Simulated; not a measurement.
# CH2Ga (doublet): inputs that go wrong

4 inputs are run for CH2Ga (doublet) as typed; the log has to tell whether the result can be used and what must change.

The runs use an electronic-structure code, Gaussian basis; the settings change from run to run.

26 further runs of the same task are left out: 4 for a known fault of the program, 8 that didn't finish, 14 set aside as unsound or not needed.

## (1) The geometry

The geometry is a PBE0/def2-TZVP stationary point (not a proven minimum). No spin-orbit coupling is included. The filled d shell of Ga may be among the frozen orbitals whatever the setting's name suggests; the logs give the count.

4 atoms, charge 0, spin multiplicity 2.

Atoms are counted from 1 here; the program's logs count them from 0.

Bond lengths: C1–Ga2 2.015 Å, C1–H3 1.094 Å, C1–H4 1.094 Å. Angles: Ga2–C1–H3 124.7°, Ga2–C1–H4 124.7°, H3–C1–H4 110.7°.

## (2) Try 1

in.yaml reads:

```yaml
crystal:
  periodic: [false, false, false]
  atoms:
    - {symbol: C, position_ang: [0.000000, 0.000000, 1.662466]}
    - {symbol: Ga, position_ang: [0.000000, 0.000000, -0.352437]}
    - {symbol: H, position_ang: [0.000000, -0.899709, 2.284663]}
    - {symbol: H, position_ang: [0.000000, 0.899710, 2.284663]}
basis:
  gaussian: {orbitals: STO-3G}
magnetization: {spin_polarized: false, initial_magnetization: 1}
correlation: {active_space: {window: {electrons: 3, orbitals: 3}, states: [{multiplicity: 2, weights: [1, 1]}], root: 5}}
scf: {lower_state_search: off}
```

The run is started by

```bash
$ dft run in.yaml --threads 1 --pin off --events-out ev --progress --plain --max-ram 2393MiB
```

Log:

```text
Error: the active space averages no state 5, counted from zero
```

Wall time 0.03 s (1 thread of Arm Neoverse N1, shared host).

What is wrong: The run was refused. The root asked for lies beyond the states averaged. Cure: average more states or name a lower root.

## (3) Try 2

in.yaml reads:

```yaml
crystal:
  periodic: [false, false, false]
  atoms:
    - {symbol: C, position_ang: [0.000000, 0.000000, 1.662466]}
    - {symbol: Ga, position_ang: [0.000000, 0.000000, -0.352437]}
    - {symbol: H, position_ang: [0.000000, -0.899709, 2.284663]}
    - {symbol: H, position_ang: [0.000000, 0.899710, 2.284663]}
basis:
  gaussian: {orbitals: cc-pVDZ}
magnetization: {spin_polarized: false, initial_magnetization: 1}
correlation: {method: sc_nevpt2, electrons: valence, active_space: {window: {electrons: 3, orbitals: 4}}}
frozen_core: true
output: {forces: true}
```

Same command.

Log:

```text
Error: YAML parse error: error: line 12 column 1: unknown field `frozen_core`, expected one of crystal, accuracy, basis, kpoints, hamiltonian, magnetization, projection, total_charge, correlation, batch, efield, external_charges, scf, relax, neb, saddle, md, ramp, phonons, dielectric, real_time, elastic, magnetic_configurations, gw, evaluate, workflow, output, checkpoint, execution
  --> <input>:12:1
   |
10 | magnetization: {spin_polarized: false, initial_magnetization: 1}
11 | correlation: {method: sc_nevpt2, electrons: valence, active_space…
12 | frozen_core: true
   | ^ unknown field `frozen_core`, expected one of crystal, accuracy, basis, kpoints, hamiltonian, magnetization, projection, total_charge, correlation, batch, efield, external_charges, scf, relax, neb, saddle, md, ramp, phonons, dielectric, real_time, elastic, magnetic_configurations, gw, evaluate, workflow, output, checkpoint, execution
13 | output: {forces: true}
   |
```

It took 0.03 s on 1 thread of Arm Neoverse N1, shared host.

**Diagnosis.** The run was refused. The input holds a key that the program doesn't read here. To mend it, remove it or spell it as the reference does.

## (4) Try 3

in.yaml reads:

```yaml
crystal:
  periodic: [false, false, false]
  atoms:
    - {symbol: C, position_ang: [0.000000, 0.000000, 1.662466]}
    - {symbol: Ga, position_ang: [0.000000, 0.000000, -0.352437]}
    - {symbol: H, position_ang: [0.000000, -0.899709, 2.284663]}
    - {symbol: H, position_ang: [0.000000, 0.899710, 2.284663]}
basis:
  gaussian: {orbitals: cc-pVDZ}
magnetization: {spin_polarized: false, initial_magnetization: 1}
correlation: {active_space: {ras: {orbitals: [9, 1, 31], electrons: 20, max_holes: 2, max_particles: 2}, fixed_orbitals: true}}
```

Launched as before.

Log:

```text
Functional definition: HF
  name "HF"
  cite "Fock, Z. Phys. 61, 126 (1930) doi:10.1007/BF01340294"
  parent pbe
  exchange = exact_x
  correlation = 0
543 factors; integrals over basis functions are off by at most 1.2e-3 eV
mean field evaluation 1: about -53388.1155 eV, gradient 2.9e1 eV
mean field evaluation 2: about -53388.1346 eV, gradient 2.9e1 eV
mean field evaluation 4: about -53393.3644 eV, gradient 9.1e0 eV
mean field evaluation 8: about -53393.8182 eV, gradient 3.3e-1 eV
mean field evaluation 16: about -53388.1155 eV, gradient 2.9e1 eV
mean field evaluation 32: about -53391.7892 eV, gradient 2.8e-2 eV
mean field evaluation 64: about -53388.3991 eV, gradient 3.6e1 eV
mean field -53393.81950293 eV, -1962.1866751019 hartree, gradient 2.0e-6 eV, S^2 0.750000; 3 other end points of the search recorded, 0 dependent functions left out
reference -53393.81950293 eV, -1962.1866751019 hartree; 20, 19 occupied and 31, 32 virtual orbitals, 543 factors
Error: 20 electrons in 41 orbitals form no window around the highest filled level of the reference
```

Run time: 2.2 s. Hardware: 1 thread of Arm Neoverse N1, shared host.

What is wrong: The run stopped with an error. The electron count of the restricted space is wrong. To mend it, count the correlated electrons again.

## (5) Try 4

in.yaml reads:

```yaml
crystal:
  periodic: [false, false, false]
  atoms:
    - {symbol: C, position_ang: [0.000000, 0.000000, 1.662466]}
    - {symbol: Ga, position_ang: [0.000000, 0.000000, -0.352437]}
    - {symbol: H, position_ang: [0.000000, -0.899709, 2.284663]}
    - {symbol: H, position_ang: [0.000000, 0.899710, 2.284663]}
basis:
  gaussian: {orbitals: cc-pVDZ}
magnetization: {spin_polarized: false, initial_magnetization: 1}
correlation: {active_space: {ras: {orbitals: [9, 1, 31], electrons: 16, max_holes: 2, max_particles: 2}, fixed_orbitals: true}}
```

The command is unchanged.

Log:

```text
Functional definition: HF
  name "HF"
  cite "Fock, Z. Phys. 61, 126 (1930) doi:10.1007/BF01340294"
  parent pbe
  exchange = exact_x
  correlation = 0
543 factors; integrals over basis functions are off by at most 1.2e-3 eV
mean field evaluation 1: about -53388.1155 eV, gradient 2.9e1 eV
mean field evaluation 2: about -53388.1346 eV, gradient 2.9e1 eV
mean field evaluation 4: about -53393.3644 eV, gradient 9.1e0 eV
mean field evaluation 8: about -53393.8182 eV, gradient 3.3e-1 eV
mean field evaluation 16: about -53388.1155 eV, gradient 2.9e1 eV
mean field evaluation 32: about -53391.7892 eV, gradient 2.8e-2 eV
mean field evaluation 64: about -53388.3991 eV, gradient 3.6e1 eV
mean field -53393.81950293 eV, -1962.1866751019 hartree, gradient 2.0e-6 eV, S^2 0.750000; 3 other end points of the search recorded, 0 dependent functions left out
reference -53393.81950293 eV, -1962.1866751019 hartree; 20, 19 occupied and 31, 32 virtual orbitals, 543 factors
Error: 16 electrons in 41 orbitals form no window around the highest filled level of the reference
```

Run time: 2.2 s. Hardware: 1 thread of Arm Neoverse N1, shared host.

What is wrong: The run stopped with an error. The electron count of the restricted space is wrong. Fix: count the correlated electrons again.

## (6) How the runs ended

| try | level | ended | cause | time |
| --- | --- | --- | --- | --- |
| 1 | CASSCF(3,3)/STO-3G | refused | the root asked for lies beyond the states averaged | 0.03 s |
| 2 | NEVPT2(3,4)/cc-pVDZ | refused | the input holds a key that the program doesn't read here | 0.03 s |
| 3 | CISD/cc-pVDZ | stopped by an error | the electron count of the restricted space is wrong | 2.2 s |
| 4 | CISD/cc-pVDZ | stopped by an error | the electron count of the restricted space is wrong | 2.2 s |

2 refused, 2 stopped by an error.
